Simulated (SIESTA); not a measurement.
# In2CuO4 (I4/mmm) in SIESTA: a series of runs, part 2 of 2

SIESTA 5.4.2. The steps go on from the part before.

**5. Single point, LDA, 13.24 Å³/atom**

File In2CuO4.fdf:

```
SystemName                      In2CuO4
SystemLabel                     In2CuO4
NumberOfSpecies                 3
NumberOfAtoms                   7
%block ChemicalSpeciesLabel
  1  49 In
  2  29 Cu
  3   8 O
%endblock ChemicalSpeciesLabel

LatticeConstant                 1.0 Ang
%block LatticeVectors
    -1.9652210764     1.9652210764     5.9994618658
     1.9652210764    -1.9652210764     5.9994618658
     1.9652210764     1.9652210764    -5.9994618658
%endblock LatticeVectors
AtomicCoordinatesFormat         Fractional
%block AtomicCoordinatesAndAtomicSpecies
     0.6471000000     0.6471000000     0.0000000000  1  In
     0.3529000000     0.3529000000     0.0000000000  1  In
     0.0000000000     0.0000000000     0.0000000000  2  Cu
     0.2500000000     0.7500000000     0.5000000000  3  O
     0.7500000000     0.2500000000     0.5000000000  3  O
     0.0000000000     0.5000000000     0.5000000000  3  O
     0.5000000000     0.0000000000     0.5000000000  3  O
%endblock AtomicCoordinatesAndAtomicSpecies

%block kgrid.MonkhorstPack
    7   0   0  0.0
    0   7   0  0.0
    0   0   7  0.0
%endblock kgrid.MonkhorstPack
XC.Functional                   LDA
XC.Authors                      PW92
PAO.BasisSize                   DZP
PAO.EnergyShift                 0.003 Ry
Mesh.Cutoff                     800 Ry
OccupationFunction              FD
ElectronicTemperature           0.05 eV
MaxSCFIterations                120
SCF.MustConverge                false
SCF.Mixer.Method                Pulay
SCF.Mixer.Weight                0.25
SCF.Mixer.History               8
SCF.DM.Tolerance                5.0e-05
SCF.H.Tolerance                 1.0e-03 eV
WriteForces                     true
Charge.Mulliken                 end
%block PAO.Basis
  In 4
  n=5 0 2
    6.941 0.000
  n=5 1 2
    9.500 0.000
  n=4 2 2
    4.114 0.000
  n=5 2 1
    9.500
  Cu 5
  n=3 0 2
    2.379 0.000
  n=4 0 2
    7.181 0.000
  n=3 1 2
    2.662 0.000
  n=4 1 1
    7.181
  n=3 2 2
    4.908 0.000
%endblock PAO.Basis
```

Launch:

```
$ siesta < In2CuO4.fdf > In2CuO4.out 2>&1
```

Wall time 5.3 min (1 thread of Arm Neoverse V2, shared host); peak memory 0.69 GiB.

It converged, with:

```
Free energy            : -10553.9602 eV
Pressure               : -20.9 GPa
Largest force          : 1.457 eV/Å
Band gap on the k mesh : none (metal or under the smearing width)
```

Caveat: short orbitals over semicore shells can move pressures by several GPa; the basis of atomic orbitals isn't converged, which shifts pressures, moduli and gaps; an odd number of electrons without spin polarisation forces a metal; a magnetic or distorted state may lie lower; the run has no spin polarisation; semilocal functionals often make such compounds metallic where correlation or magnetic order opens a gap, which also shifts bond lengths.

**6. Single point, LDA, 13.51 Å³/atom**

In2CuO4.fdf: that of step 5 with these lines changed.

```diff
@@ -12,5 +12,5 @@
 %block LatticeVectors
-    -1.9652210764     1.9652210764     5.9994618658
-     1.9652210764    -1.9652210764     5.9994618658
-     1.9652210764     1.9652210764    -5.9994618658
+    -1.9785000000     1.9785000000     6.0400000000
+     1.9785000000    -1.9785000000     6.0400000000
+     1.9785000000     1.9785000000    -6.0400000000
 %endblock LatticeVectors
```

Potentials or basis: PseudoDojo 0.4 standard (LDA files), DZP (energy shift 0.003 Ry; two zetas on semicore shells).

Launch:

```
$ siesta In2CuO4.fdf > In2CuO4.out 2>&1
```

Run time: 5.2 min. Hardware: 1 thread of Arm Neoverse V2, shared host; peak memory 0.68 GiB.

The run converged. Its results:

| Item | Value |
| --- | --- |
| Free energy | -10553.7042 eV |
| Pressure | -22.4 GPa |
| Largest force | 1.480 eV/Å |
| Band gap on the k mesh | none (metal or under the smearing width) |

Caveat: short orbitals over semicore shells can move pressures by several GPa; the basis of atomic orbitals isn't converged, which shifts pressures, moduli and gaps; an odd number of electrons without spin polarisation forces a metal; a magnetic or distorted state may lie lower; the run has no spin polarisation; semilocal functionals often make such compounds metallic where correlation or magnetic order opens a gap, which also shifts bond lengths.

**7. Single point, LDA, 13.78 Å³/atom**

In2CuO4.fdf: that of step 6 with these lines changed.

```diff
@@ -12,5 +12,5 @@
 %block LatticeVectors
-    -1.9785000000     1.9785000000     6.0400000000
-     1.9785000000    -1.9785000000     6.0400000000
-     1.9785000000     1.9785000000    -6.0400000000
+    -1.9916030309     1.9916030309     6.0800011657
+     1.9916030309    -1.9916030309     6.0800011657
+     1.9916030309     1.9916030309    -6.0800011657
 %endblock LatticeVectors
```

Launch:

```
$ siesta In2CuO4.fdf > In2CuO4.out 2>&1
```

Wall time 5.5 min (1 thread of Arm Neoverse V2, shared host); peak memory 0.74 GiB.

The run converged. Its results:

* Free energy: -10553.4315 eV
* Pressure: -23.7 GPa
* Largest force: 1.500 eV/Å
* Band gap on the k mesh: none (metal or under the smearing width)

Caveat: short orbitals over semicore shells can move pressures by several GPa; the basis of atomic orbitals isn't converged, which shifts pressures, moduli and gaps; an odd number of electrons without spin polarisation forces a metal; a magnetic or distorted state may lie lower; the run has no spin polarisation; semilocal functionals often make such compounds metallic where correlation or magnetic order opens a gap, which also shifts bond lengths.

**8. Single point, LDA, 14.05 Å³/atom**

In2CuO4.fdf: that of step 7 with these lines changed.

```diff
@@ -12,5 +12,5 @@
 %block LatticeVectors
-    -1.9916030309     1.9916030309     6.0800011657
-     1.9916030309    -1.9916030309     6.0800011657
-     1.9916030309     1.9916030309    -6.0800011657
+    -2.0045358805     2.0045358805     6.1194827991
+     2.0045358805    -2.0045358805     6.1194827991
+     2.0045358805     2.0045358805    -6.1194827991
 %endblock LatticeVectors
```

Launch:

```
$ siesta In2CuO4.fdf > In2CuO4.out 2>&1
```

It took 5.1 min on 1 thread of Arm Neoverse V2, shared host; peak memory 0.66 GiB.

Results (log left out):

* Free energy: -10553.1446 eV
* Pressure: -24.8 GPa
* Largest force: 1.517 eV/Å
* Band gap on the k mesh: none (metal or under the smearing width)

Caveat: short orbitals over semicore shells can move pressures by several GPa; the basis of atomic orbitals isn't converged, which shifts pressures, moduli and gaps; an odd number of electrons without spin polarisation forces a metal; a magnetic or distorted state may lie lower; the run has no spin polarisation; semilocal functionals often make such compounds metallic where correlation or magnetic order opens a gap, which also shifts bond lengths.

**9. Equation of state, LDA**

Potentials or basis: PseudoDojo 0.4 standard (LDA files), DZP (energy shift 0.003 Ry; two zetas on semicore shells).

No new run: the results of the series are fitted here.

Results:

- Equilibrium volume: outside the volumes run

Energy against volume, from the lowest point:
```
volume (Å³/atom)  energy (meV/atom)
          12.700               0.00
          12.970              30.60
          13.240              64.37
          13.510             100.94
          13.781             139.90
          14.051             180.89
```

Caveat: short orbitals over semicore shells can move pressures by several GPa; the basis of atomic orbitals isn't converged, which shifts pressures, moduli and gaps; the run has no spin polarisation.
